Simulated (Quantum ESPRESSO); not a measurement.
**ErAlO3 under changes of volume**

One of the cells (10.093 Å³/atom); the others are scaled copies at fixed shape and fractional positions:

```
Er Al O
1.0
     3.69546    0.00000    0.00000
     0.00000    3.69546    0.00000
     0.00000    0.00000    3.69546
Er Al O
1 1 3
Cartesian
  0.0000 0.0000 0.0000
  1.8477 1.8477 1.8477
  0.0000 1.8477 1.8477
  1.8477 0.0000 1.8477
  1.8477 1.8477 0.0000
```

The cell comes from a database or a generator and needn't be the stable form of this composition.

```yaml
Program: Quantum ESPRESSO 7.5
Functional: PBE
Potentials_or_basis: SSSP 1.3 efficiency PBE
Cutoff: 748 eV
Density_cutoff: 5987 eV
k_mesh: 7 × 7 × 7
Occupations: fermi-dirac, width 0.05 eV
Spin: collinear spin, ferromagnetic start
Starting_moments: "[3.0, 0.0, 0.0, 0.0, 0.0] μB"
```

```csv
volume (Å³/atom),energy over the lowest point (meV/atom),pressure (GPa),gap on the mesh (eV)
9.488,40.20,17.7,0.56
9.690,21.04,12.2,0.53
9.891,8.36,7.3,0.49
10.093,1.53,2.9,0.47
10.295,0.00,-1.0,0.44
10.497,3.22,-4.6,0.41
10.699,?,?,?
```

Q: What does the run at 10.699 Å³/atom give?

A: Energy over the lowest point 10.72 meV/atom; pressure -7.7 GPa; gap on the mesh 0.39 eV.

Worked out: A Birch-Murnaghan fit of order 3 (a polynomial in V^(-2/3)) to the other rows has its minimum at 10.26 Å³/atom with B0 = V·E''(V) = 196 GPa and B' = 4.1. It gives 10.79 meV/atom at 10.699 Å³/atom, against the run's 10.72, and -dE/dV = -7.6 GPa, against -7.7. A straight line through the other rows of the gap, of slope -1.47 eV per unit of ln V, extrapolates to 0.38 eV, against the run's 0.39.

Energies are extrapolated to zero smearing.

Caveats: the magnetic or orbital state may not be the lowest; spin-orbit coupling is left out, which moves the levels of the heavy elements; an odd mesh through Γ misses points on the zone boundary, where band edges often lie; without U or exact exchange the f levels are misplaced, which can shift volumes.

Timing: 7 timed runs behind this (PBE single point; inputs of 5 atoms) took 2.7 to 3 min of wall time each (median 2.8 min), on 2 MPI ranks of Arm Neoverse N1. Launch command: `OMP_NUM_THREADS=1 mpirun -n 2 pw.x -nk 2 -in pw.in > pw.out`. The hosts were shared with other jobs, which can slow a run.
